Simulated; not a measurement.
# Ti2Al3Ni: properties of a relaxed candidate, part 4 of 4

Aim: for this structure of Ti2Al3Ni, compute bands, density of states and charges, tighten the relaxation, compute its phonons and get its elastic tensor.

DFT PBE, scalar-relativistic, plane waves, PAW. Earlier steps stand in the parts before.

## Step 8: Elastic constants, atoms relaxed

The input, input.yaml:

```yaml
crystal:
  lattice:
    - [2.8449469854, 0.0, 0.0]
    - [0.0, 2.8449469854, 0.0]
    - [0.0, 0.0, 11.0172575132]
  atoms:
    - { symbol: Ti, position: [0.5, 0.5, 0.3161616241] }
    - { symbol: Ti, position: [0.5, 0.5, 0.6838383759] }
    - { symbol: Al, position: [0.0, 0.0, 0.1345125181] }
    - { symbol: Al, position: [0.0, 0.0, 0.5] }
    - { symbol: Al, position: [0.0, 0.0, 0.8654874819] }
    - { symbol: Ni, position: [0.5, 0.5, 0.0] }
basis:
  ecutwfc: 420
kpoints:
  mp_grid: { grid: [14, 14, 4] }
hamiltonian:
  xc: pbe
scf:
  occupations: { method: fermi_dirac, width: 0.15 }
output:
  forces: true
  stress: true
  eigenvalues: true
elastic:
  mode: relaxed_ion
  amplitude: 0.005
  stencil: two_point
```

Launch:

```sh
> dft run input.yaml --threads 1 --pin off --max-ram 2560MiB --backend cpu --events-out ev --progress --plain --runs-dir out
```

What it wrote:

```text
Warning: RAYON_NUM_THREADS=1 ignored (pool sized by the plan → 1); use --threads N
band count auto-derived: 35 (N_el = 51.0; filled up to band 26; 32 by the electrons, moments and atoms)
Engine: dft, x86_64-unknown-linux-gnu
Pseudopotentials: kind: paw
Pseudopotential: Ti, paw, valence charge 12, recommended cutoff 420 eV (normal), Ti.paw
Pseudopotential: Al, paw, valence charge 3, recommended cutoff 420 eV (normal), Al.paw
Pseudopotential: Ni, paw, valence charge 18, recommended cutoff 420 eV (normal), Ni.paw
Functional definition: PBE
  parameter kappa = 0.804
  parameter beta = 0.06672455060314922
  exchange = pbe_x(kappa = kappa, mu = beta*pi^2/3)
  correlation = pbe_c(beta = beta)
Crystal: 6 atoms, lattice volume = 89.171 Å³
Basis set: ecut = 420 eV, 1745 PW (Γ), exchange–correlation on 40×40×150 points (8 copies of the dense FFT grid, shifted against one another)
Bands: 35, of which v1, the nominal top of the filled ones, is band 26 counted from 1 (25 counted from 0)
Symmetry: 16 space group operations
Space group: P4/mmm (ITA 123), of the structure as read, at distance tolerance 4.5e-5 Å
k-points: 108 of 784
Non-local potential: Ti, projectors of the file, l = 0: 3, l = 1: 2, l = 2: 3, l = 3: 1
Non-local potential: Al, projectors of the file, l = 0: 2, l = 1: 2, l = 2: 1
Non-local potential: Ni, projectors of the file, l = 0: 3, l = 1: 2, l = 2: 3, l = 3: 1
PAW form: soft (Blöchl's): semilocal exchange-correlation on the pseudo side does not see the compensation charge
PAW one-centre angular grid: Ti, 590 points (default); XC on 64 Gauss nodes
PAW one-centre angular grid: Al, 110 points (default); XC on 64 Gauss nodes
PAW one-centre angular grid: Ni, 590 points (default); XC on 64 Gauss nodes
Initial density: superposition of atomic densities (neutral atoms: chi_scale 0, normalization atom), corrected by the library's trained network
Initial wavefunctions: pseudopotential atomic-orbital guess
Functional: x = pbe(κ = 0.804, μ = 0.2195149727645171), c = pbe(β = 0.06672455060314922)
SCF iter   1: F=—  HF=-12454.728357 eV  |F-HF|=—  |Δ(HF+E_count)|=         —  Δρ=1.10e-2  dr2=4.20e-1  ethr=1.77e-3  ⟨swp⟩=7.2  Hψ=16705  notcnv=0
preconditioner: auto → Kerker (q_TF=auto, 2.486 Å⁻¹)  [metal: Δε(μ)=0.017 eV  Ē_g=5.096 eV  σ=0.150 eV  W_gap=0.03  n_scr=28 (ndim 8)  ℏωp=20.4 eV  f_vac=0.000  D(μ)=3.90/eV (n_scr^D=36)]
SCF iter   2: F=—  HF=-12454.718417 eV  |F-HF|=—  |Δ(HF+E_count)|=   9.94e-3  Δρ=5.73e-3  dr2=1.51e-1  ethr=8.24e-4  ⟨swp⟩=1.0  Hψ=4644  notcnv=0
SCF iter   3: F=—  HF=-12454.712464 eV  |F-HF|=—  |Δ(HF+E_count)|=   5.95e-3  Δρ=7.95e-4  dr2=6.42e-3  ethr=2.97e-4  ⟨swp⟩=1.0  Hψ=3780  notcnv=0
SCF iter   4: F=—  HF=-12454.712108 eV  |F-HF|=—  |Δ(HF+E_count)|=   3.56e-4  Δρ=2.37e-4  dr2=1.31e-4  ethr=1.26e-5  ⟨swp⟩=1.0  Hψ=3780  notcnv=0
SCF iter   5: F=—  HF=-12454.712088 eV  |F-HF|=—  |Δ(HF+E_count)|=   1.98e-5  Δρ=1.14e-4  dr2=2.83e-5  ethr=2.56e-7  ⟨swp⟩=2.1  Hψ=5218  notcnv=0
SCF iter   6: F=—  HF=-12454.712197 eV  |F-HF|=—  |Δ(HF+E_count)|=   1.09e-4  Δρ=6.49e-5  dr2=3.36e-6  ethr=5.54e-8  ⟨swp⟩=1.0  Hψ=3782  notcnv=0
SCF iter   7: F=—  HF=-12454.712200 eV  |F-HF|=—  |Δ(HF+E_count)|=   3.23e-6  Δρ=8.94e-6  dr2=7.69e-8  ethr=6.59e-9  ⟨swp⟩=2.0  Hψ=4690  notcnv=0
SCF iter   8: F=—  HF=-12454.712200 eV  |F-HF|=—  |Δ(HF+E_count)|=   2.34e-8  Δρ=4.91e-6  dr2=2.17e-8  ethr=1.51e-10  ⟨swp⟩=2.0  Hψ=6616  notcnv=0
SCF iter   9: F=—  HF=-12454.712200 eV  |F-HF|=—  |Δ(HF+E_count)|=   2.15e-9  Δρ=6.01e-7  dr2=5.51e-10  ethr=4.25e-11  ⟨swp⟩=1.0  Hψ=3780  notcnv=0
SCF iter  10: F=—  HF=-12454.712200 eV  |F-HF|=—  |Δ(HF+E_count)|=  1.35e-10  Δρ=1.94e-7  dr2=4.90e-11  ethr=1.08e-12  ⟨swp⟩=2.0  Hψ=4996  notcnv=0
SCF iter  11: F=—  HF=-12454.712200 eV  |F-HF|=—  |Δ(HF+E_count)|=  9.09e-12  Δρ=4.27e-8  dr2=1.56e-12  ethr=9.60e-14 (applied; sched 1.00e-12)  ⟨swp⟩=2.1  Hψ=6435  notcnv=0
SCF iter  12: F=-12454.712200 eV  HF=-12454.712200 eV  |F-HF|=5.46e-12  |Δ(HF+E_count)|=  1.82e-12  Δρ=9.09e-9  dr2=7.85e-14  ethr=1.00e-12  ⟨swp⟩=3.1  Hψ=14409  notcnv=0
the search or the solves at the SCF's close seem to have found levels that the self-consistency loop had missed (the run counts 4). By its estimate they hold under 1e-12 electrons; where the run keeps them, the occupations were computed again with them
SCF 1 converged in 12 iterations: F = -12454.712200 eV  dr2 = 7.85e-14
relax step   1: F+E_penalty+E_count = -12454.71219984 eV  Δ(F+E_penalty+E_count) = +0.000e0 eV  max|allowed force component| = 8.463e-5 eV/Å  Δτ_max = 0.0000 Å  (12 SCF iters, accepted)
[... from here on, the SCF cycles and remarks between the steps are left out ...]
relax step   2: F+E_penalty+E_count = -12454.71219984 eV  Δ(F+E_penalty+E_count) = -1.279e-9 eV  max|allowed force component| = 2.562e-5 eV/Å  Δτ_max = 0.0000 Å  (9 SCF iters, accepted)
relax step   1: F+E_penalty+E_count = -12454.71076945 eV  Δ(F+E_penalty+E_count) = +0.000e0 eV  max|allowed force component| = 1.063e-2 eV/Å  Δτ_max = 0.0000 Å  (13 SCF iters, accepted)
relax step   2: F+E_penalty+E_count = -12454.71078492 eV  Δ(F+E_penalty+E_count) = -1.547e-5 eV  max|allowed force component| = 1.933e-3 eV/Å  Δτ_max = 0.0011 Å  (10 SCF iters, accepted)
relax step   3: F+E_penalty+E_count = -12454.71078551 eV  Δ(F+E_penalty+E_count) = -5.928e-7 eV  max|allowed force component| = 6.411e-6 eV/Å  Δτ_max = 0.0003 Å  (9 SCF iters, accepted)
relax step   1: F+E_penalty+E_count = -12454.71083403 eV  Δ(F+E_penalty+E_count) = +0.000e0 eV  max|allowed force component| = 1.057e-2 eV/Å  Δτ_max = 0.0000 Å  (13 SCF iters, accepted)
relax step   2: F+E_penalty+E_count = -12454.71085043 eV  Δ(F+E_penalty+E_count) = -1.639e-5 eV  max|allowed force component| = 1.763e-4 eV/Å  Δτ_max = 0.0014 Å  (10 SCF iters, accepted)
relax step   3: F+E_penalty+E_count = -12454.71085043 eV  Δ(F+E_penalty+E_count) = -5.017e-9 eV  max|allowed force component| = 5.581e-7 eV/Å  Δτ_max = 0.0000 Å  (9 SCF iters, accepted)
relax step   1: F+E_penalty+E_count = -12454.71099879 eV  Δ(F+E_penalty+E_count) = +0.000e0 eV  max|allowed force component| = 5.055e-3 eV/Å  Δτ_max = 0.0000 Å  (13 SCF iters, accepted)
relax step   2: F+E_penalty+E_count = -12454.71100833 eV  Δ(F+E_penalty+E_count) = -9.533e-6 eV  max|allowed force component| = 1.404e-3 eV/Å  Δτ_max = 0.0011 Å  (10 SCF iters, accepted)
relax step   3: F+E_penalty+E_count = -12454.71100860 eV  Δ(F+E_penalty+E_count) = -2.760e-7 eV  max|allowed force component| = 5.944e-6 eV/Å  Δτ_max = 0.0002 Å  (9 SCF iters, accepted)
relax step   1: F+E_penalty+E_count = -12454.71099995 eV  Δ(F+E_penalty+E_count) = +0.000e0 eV  max|allowed force component| = 4.695e-3 eV/Å  Δτ_max = 0.0000 Å  (13 SCF iters, accepted)
relax step   2: F+E_penalty+E_count = -12454.71100959 eV  Δ(F+E_penalty+E_count) = -9.643e-6 eV  max|allowed force component| = 2.375e-4 eV/Å  Δτ_max = 0.0012 Å  (10 SCF iters, accepted)
relax step   3: F+E_penalty+E_count = -12454.71100961 eV  Δ(F+E_penalty+E_count) = -2.429e-8 eV  max|allowed force component| = 3.044e-7 eV/Å  Δτ_max = 0.0001 Å  (9 SCF iters, accepted)
relax step   1: F+E_penalty+E_count = -12454.71141053 eV  Δ(F+E_penalty+E_count) = +0.000e0 eV  max|allowed force component| = 3.232e-3 eV/Å  Δτ_max = 0.0000 Å  (11 SCF iters, accepted)
relax step   2: F+E_penalty+E_count = -12454.71141299 eV  Δ(F+E_penalty+E_count) = -2.453e-6 eV  max|allowed force component| = 1.870e-3 eV/Å  Δτ_max = 0.0006 Å  (9 SCF iters, accepted)
relax step   3: F+E_penalty+E_count = -12454.71141360 eV  Δ(F+E_penalty+E_count) = -6.156e-7 eV  max|allowed force component| = 1.065e-4 eV/Å  Δτ_max = 0.0003 Å  (10 SCF iters, accepted)
relax step   4: F+E_penalty+E_count = -12454.71141361 eV  Δ(F+E_penalty+E_count) = -2.645e-9 eV  max|allowed force component| = 5.205e-7 eV/Å  Δτ_max = 0.0000 Å  (10 SCF iters, accepted)
relax step   1: F+E_penalty+E_count = -12454.71141053 eV  Δ(F+E_penalty+E_count) = +0.000e0 eV  max|allowed force component| = 3.232e-3 eV/Å  Δτ_max = 0.0000 Å  (10 SCF iters, accepted)
relax step   2: F+E_penalty+E_count = -12454.71141360 eV  Δ(F+E_penalty+E_count) = -3.068e-6 eV  max|allowed force component| = 1.557e-4 eV/Å  Δτ_max = 0.0008 Å  (9 SCF iters, accepted)
relax step   3: F+E_penalty+E_count = -12454.71141361 eV  Δ(F+E_penalty+E_count) = -3.656e-9 eV  max|allowed force component| = 2.395e-5 eV/Å  Δτ_max = 0.0000 Å  (9 SCF iters, accepted)
relax step   1: F+E_penalty+E_count = -12454.71173754 eV  Δ(F+E_penalty+E_count) = +0.000e0 eV  max|allowed force component| = 2.204e-4 eV/Å  Δτ_max = 0.0000 Å  (11 SCF iters, accepted)
relax step   2: F+E_penalty+E_count = -12454.71173755 eV  Δ(F+E_penalty+E_count) = -5.244e-9 eV  max|allowed force component| = 3.312e-5 eV/Å  Δτ_max = 0.0000 Å  (8 SCF iters, accepted)
relax step   1: F+E_penalty+E_count = -12454.71173754 eV  Δ(F+E_penalty+E_count) = +0.000e0 eV  max|allowed force component| = 2.204e-4 eV/Å  Δτ_max = 0.0000 Å  (11 SCF iters, accepted)
relax step   2: F+E_penalty+E_count = -12454.71173755 eV  Δ(F+E_penalty+E_count) = -4.828e-9 eV  max|allowed force component| = 6.448e-5 eV/Å  Δτ_max = 0.0000 Å  (8 SCF iters, accepted)
relax step   3: F+E_penalty+E_count = -12454.71173755 eV  Δ(F+E_penalty+E_count) = -5.948e-10 eV  max|allowed force component| = 5.086e-6 eV/Å  Δτ_max = 0.0000 Å  (10 SCF iters, accepted)
iter 1 solved again at ethr=3.56e-11 eV; its pass at ethr=3.10e-3 eV (dr2=1.81e-8 eV) is discarded
SCF iter   1: F=—  HF=-12454.711623 eV  |F-HF|=—  |Δ(HF+E_count)|=         —  Δρ=3.55e-6  dr2=1.96e-8  ethr=3.56e-11  ⟨swp⟩=1.9  Hψ=22130  notcnv=0
SCF iter   2: F=—  HF=-12454.711738 eV  |F-HF|=—  |Δ(HF+E_count)|=   1.14e-4  Δρ=1.90e-6  dr2=2.77e-9  ethr=3.56e-11  ⟨swp⟩=2.2  Hψ=10260  notcnv=0
SCF iter   3: F=—  HF=-12454.711738 eV  |F-HF|=—  |Δ(HF+E_count)|=  1.64e-11  Δρ=1.06e-6  dr2=1.18e-9  ethr=5.44e-12  ⟨swp⟩=1.0  Hψ=5985  notcnv=0
SCF iter   4: F=—  HF=-12454.711738 eV  |F-HF|=—  |Δ(HF+E_count)|=  3.27e-11  Δρ=6.59e-7  dr2=5.63e-10  ethr=2.32e-12  ⟨swp⟩=1.0  Hψ=5985  notcnv=0
SCF iter   5: F=—  HF=-12454.711738 eV  |F-HF|=—  |Δ(HF+E_count)|=  3.64e-12  Δρ=4.51e-7  dr2=3.17e-10  ethr=1.10e-12  ⟨swp⟩=1.0  Hψ=5985  notcnv=0
SCF iter   6: F=—  HF=-12454.711738 eV  |F-HF|=—  |Δ(HF+E_count)|=  1.82e-12  Δρ=3.72e-7  dr2=2.14e-10  ethr=6.21e-13 (applied; sched 1.00e-12)  ⟨swp⟩=1.0  Hψ=5985  notcnv=0
SCF iter   7: F=—  HF=-12454.711738 eV  |F-HF|=—  |Δ(HF+E_count)|=  5.46e-12  Δρ=3.20e-7  dr2=1.59e-10  ethr=4.20e-13 (applied; sched 1.00e-12)  ⟨swp⟩=1.0  Hψ=5985  notcnv=0
SCF iter   8: F=—  HF=-12454.711738 eV  |F-HF|=—  |Δ(HF+E_count)|=  5.46e-12  Δρ=2.54e-7  dr2=1.00e-10  ethr=3.13e-13 (applied; sched 1.00e-12)  ⟨swp⟩=1.0  Hψ=5985  notcnv=0
SCF iter   9: F=—  HF=-12454.711738 eV  |F-HF|=—  |Δ(HF+E_count)|=  1.82e-12  Δρ=1.59e-7  dr2=3.92e-11  ethr=1.97e-13 (applied; sched 1.00e-12)  ⟨swp⟩=1.0  Hψ=5985  notcnv=0
iter 10 did not close the SCF: its close was put off for the readings that it lacked (scf_convergence_deferred on its scf_iter line)
SCF iter  10: F=-12454.711738 eV  HF=-12454.711738 eV  |F-HF|=0.00e0  |Δ(HF+E_count)|=  1.82e-12  Δρ=4.37e-9  dr2=1.95e-14  ethr=7.69e-14 (applied; sched 1.00e-12)  ⟨swp⟩=2.1  Hψ=7644  notcnv=0
iter 11 did not close the SCF: its close was put off for the readings that it lacked (scf_convergence_deferred on its scf_iter line)
SCF iter  11: F=-12454.711738 eV  HF=-12454.711738 eV  |F-HF|=1.82e-12  |Δ(HF+E_count)|=  1.82e-12  Δρ=2.32e-9  dr2=7.27e-15  ethr=1.96e-16 (applied; sched 1.00e-12)  ⟨swp⟩=1.8  Hψ=7093  notcnv=0
iter 12 did not close the SCF: its close was put off for the readings that it lacked (scf_convergence_deferred on its scf_iter line)
SCF iter  12: F=-12454.711738 eV  HF=-12454.711738 eV  |F-HF|=0.00e0  |Δ(HF+E_count)|=  1.82e-12  Δρ=1.55e-9  dr2=2.45e-15  ethr=1.96e-16 (applied; sched 1.00e-12)  ⟨swp⟩=1.0  Hψ=5985  notcnv=0
iter 13 did not close the SCF: its close was put off for the readings that it lacked (scf_convergence_deferred on its scf_iter line)
SCF iter  13: F=-12454.711738 eV  HF=-12454.711738 eV  |F-HF|=3.64e-12  |Δ(HF+E_count)|=    0.00e0  Δρ=6.52e-10  dr2=3.46e-16  ethr=1.96e-16 (applied; sched 1.00e-12)  ⟨swp⟩=1.0  Hψ=5985  notcnv=0
SCF iter  14: F=-12454.711738 eV  HF=-12454.711738 eV  |F-HF|=5.46e-12  |Δ(HF+E_count)|=  1.82e-12  Δρ=2.23e-10  dr2=4.85e-17  ethr=1.00e-12  ⟨swp⟩=1.7  Hψ=13288  notcnv=0
SCF 35 converged in 14 iterations: F = -12454.711738 eV  dr2 = 4.85e-17
SCF converged after 14 iterations
Free energy (F): -12454.712200 eV
Harris-Foulkes:  -12454.712200 eV  (|F-HF|=7.28e-12)
Internal energy: -12454.419749 eV  (E = F + TS)
E sigma→0 (E₀):  -12454.565974 eV
Entropy (-TS):   -0.292451 eV (-48.742 meV/atom)
Fermi energy:    11.760318 eV
--- Per-component energies (eV) ---
  E_band       = -689.773104
  E_kinetic    = 903.410247
  E_local      = -7833.678110  (includes V_loc(G=0)·N_el)
  E_nonlocal   = 685.909390
  E_hartree    = 3441.770055
  E_xc         = -401.546599
  E_vxc        = -443.569785  (∫ρ·V_xc dr)
  E_paw        = -5131.337162  (= ΣΔE_a)
  E_vpaw       = -885.385681  (= ΣTr[D̂ρ^β])
  E_aug_tail   = 0.000725  (compensation charges beyond the density's cutoff)
  E_ewald      = -4118.948294
  E_smearing   = -0.292451  (= −TS)
  E_closure    = -0.000000  (closes the sum)
  Σ components = -12454.712200   (vs F -12454.712200, Δ=0.00e0)
--- Forces (eV/Å), atoms counted from 1 ---
  atom   1  Ti     0.00000000     0.00000000    -0.00002563
  atom   2  Ti     0.00000000     0.00000000     0.00002563
  atom   3  Al     0.00000000     0.00000000    -0.00000243
  atom   4  Al    -0.00000000     0.00000000     0.00000000
  atom   5  Al     0.00000000     0.00000000     0.00000243
  atom   6  Ni     0.00000000    -0.00000000     0.00000000
  max |Σ_I F_I| component: 3.07e-29 eV/Å
--- Stress (GPa, compression-positive) ---
        0.004503       0.000000       0.000000
        0.000000       0.004503       0.000000
        0.000000       0.000000      -0.002798
  P = ⅓ Tr σ = 0.0021 GPa (0.021 kbar)
--- Band table (eV; the first three rows and the last of 108) ---
  k-point 0: bands = ["-91.5497", "-51.9823", "-51.9380", "-51.9380", "-44.8694", "-44.8691", "-21.2781", "-21.2693", "-20.8557", "-20.8557", "-20.8554", "-20.8554", "1.5816", "3.3506", "3.7111", "6.9183", "7.6216", "8.7725", "9.3177", "9.8952", "9.8952", "10.3535", "10.9378", "11.0209", "11.5448", "12.0319", "13.3411", "13.5371", "13.5371", "13.7459", "13.7459", "14.9618", "14.9692", "18.4233", "18.7273"]
[... 3 lines left out ...]
--- Elastic constants: 4 strain directions × 2 members + reference (group order 16) ---
  dense FFT box of the reference and of every strained cell: 20×20×75
  strains applied: 11, 33, 23, 12; error gains: componentwise 1.00 (the most a stress slope's error grows in a printed constant), spectral 1.41 (1 for all six strains in a standard setting)
  reference relaxed by the batch: 2 steps; max|allowed force component| 8.46e-5 eV/Å at the deck's positions, 2.56e-5 at the last accepted step, 2.56e-5 by the solve of record
  largest displacement 1.7e-5 Å; the constants are those of the deck's cell at these positions:
  atoms:
    - { symbol: Ti, position: [0.5, 0.5, 0.3161631689875897] }
    - { symbol: Ti, position: [0.5, 0.5, 0.6838368310124102] }
    - { symbol: Al, position: [-7.492452760737063e-37, -3.305493865031057e-38, 0.1345121974516639] }
    - { symbol: Al, position: [8.043368404908905e-37, 0.0, 0.5] }
    - { symbol: Al, position: [-6.8313539877308515e-37, -3.305493865031057e-38, 0.8654878025483362] }
    - { symbol: Ni, position: [0.5, 0.5, 0.0] }
  C = ∂σ_k/∂η_j (tension-positive GPa; Voigt order 11 22 33 23 13 12):
       198.980     74.843     97.496      0.000      0.000     -0.000
        74.843    198.980     97.496      0.000      0.000     -0.000
        97.478     97.478    170.848      0.000      0.000     -0.000
         0.000      0.000      0.000    113.143      0.000      0.000
         0.000      0.000      0.000      0.000    113.143      0.000
        -0.000     -0.000      0.000      0.000      0.000     66.601
  reference stress σ⁰ (GPa):     -0.005     -0.005      0.003     -0.000     -0.000     -0.000
  C* (energy form; C + prestress term) asymmetry max|C*_kj − C*_jk| = 1.119e-2 GPa — a small one proves nothing (zero by symmetry where the batch's group is 432, −43m or m−3m); a large one is finite-difference/SCF noise where every solve meets its electron count
  moduli (Voigt/Reuss/Hill, GPa): K = 123.16/123.13/123.15   G = 78.51/66.31/72.41   E = 181.63   ν = 0.254
  mechanically stable: yes (min eigenvalue of sym C = 66.60 GPa)
  the stresses are not corrected for the forces that the relaxations left standing (`elastic.f_tol`)
  strain η (Voigt 11):  stress-route row diagonal C_11 = 198.98 GPa, energy-path curvature d²(F+E_count+ΔE)/dδ²/Ω₀ = 198.94 GPa
         δ    σ_11 (GPa)             F (eV)   n_scf  n_hpsi   n_pw
    -5.000e-3      -1.0193      -12454.7107855      14  132878   1758   relax 3 steps, max|allowed force component| 6.41e-6 eV/Å
     5.000e-3       0.9705      -12454.7108504      14  132229   1780   relax 3 steps, max|allowed force component| 5.58e-7 eV/Å
  strain η (Voigt 33):  stress-route row diagonal C_33 = 170.85 GPa, energy-path curvature d²(F+E_count+ΔE)/dδ²/Ω₀ = 170.79 GPa
         δ    σ_33 (GPa)             F (eV)   n_scf  n_hpsi   n_pw
    -5.000e-3      -0.8629      -12454.7110086      14   74690   1752   relax 3 steps, max|allowed force component| 5.94e-6 eV/Å
     5.000e-3       0.8456      -12454.7110096      14   74573   1780   relax 3 steps, max|allowed force component| 3.04e-7 eV/Å
  strain η (Voigt 23):  stress-route row diagonal C_44 = 113.14 GPa, energy-path curvature d²(F+E_count+ΔE)/dδ²/Ω₀ = 113.11 GPa
         δ    σ_23 (GPa)             F (eV)   n_scf  n_hpsi   n_pw
    -5.000e-3      -0.5657      -12454.7114136      14  165672   1762   relax 4 steps, max|allowed force component| 5.21e-7 eV/Å
     5.000e-3       0.5657      -12454.7114136      14  165731   1762   relax 3 steps, max|allowed force component| 2.39e-5 eV/Å
  strain η (Voigt 12):  stress-route row diagonal C_66 = 66.60 GPa, energy-path curvature d²(F+E_count+ΔE)/dδ²/Ω₀ = 66.58 GPa
         δ    σ_12 (GPa)             F (eV)   n_scf  n_hpsi   n_pw
    -5.000e-3      -0.3330      -12454.7117375      14  117976   1764   relax 2 steps, max|allowed force component| 3.31e-5 eV/Å
     5.000e-3       0.3330      -12454.7117375      14  118188   1764   relax 3 steps, max|allowed force component| 5.09e-6 eV/Å
```

It took 31 min on 1 thread of Intel Xeon at 2.50GHz (Skylake/Cascade Lake), shared host; peak memory 0.91 GiB.

Derived from the tensor and the density, 4.383 g/cm³, with v_l = √((B+4G/3)/ρ), v_t = √(G/ρ), v_m = [(2/v_t³+1/v_l³)/3]^(−1/3) and Θ = (ħ/k_B)·v_m·(6π²n/V)^(1/3):

| quantity | value |
| --- | --- |
| bulk modulus B | 123.1 GPa |
| shear modulus G | 72.4 GPa |
| B/G | 1.70 |
| universal anisotropy index | 0.92 |
| sound speeds v_l, v_t | 7080, 4064 m/s |
| Debye temperature Θ | 547 K |

Young's modulus by Cartesian direction:

```csv
direction,E (GPa)
"(1, 0, 0)",141
"(0, 1, 0)",141
"(0, 0, 1)",101
"(1, 1, 0)",146
"(1, 0, 1)",213
"(0, 1, 1)",213
"(1, 1, 1)",221
```

## Step 9: Summary of results

What follows sums up all 4 parts.

| quantity | value |
| --- | --- |
| gap | none (metal) |
| states at the Fermi level | 2.75 per eV per cell |
| Bader charges | Ti +0.67, Al -0.67 to +0.58, Ni -1.83 e |
| optical modes at Γ | 134 to 320 cm⁻¹ |
| C11, C12, C44 (relaxed-ion) | 199, 75, 113 GPa |
| C33, C13, C66 (relaxed-ion) | 171, 98, 67 GPa |
| B, G, E (Hill) (relaxed-ion) | 123, 72, 182 GPa |
| Poisson ratio (relaxed-ion) | 0.25 |
| Debye temperature | 547 K |

What this shows: Bands cross the Fermi level: a metal at this level of theory. Of the projected weight within 0.25 eV of the Fermi level, the largest part is Ti 3d (70 %). Bader charges go up to 1.8 e. No zone-centre mode is imaginary. That tests stability at Γ alone. The tensor is positive definite (least eigenvalue 67 GPa), so the crystal resists every homogeneous strain. B/G = 1.70 lies under 1.75, which by Pugh's rule of thumb suggests brittle behaviour; Young's modulus ranges from about 101 to 224 GPa with direction. Spin polarisation is off in the runs that give these values; a magnetic solution could lie lower. In a metal such response values depend on mesh and smearing, which were not converged here.
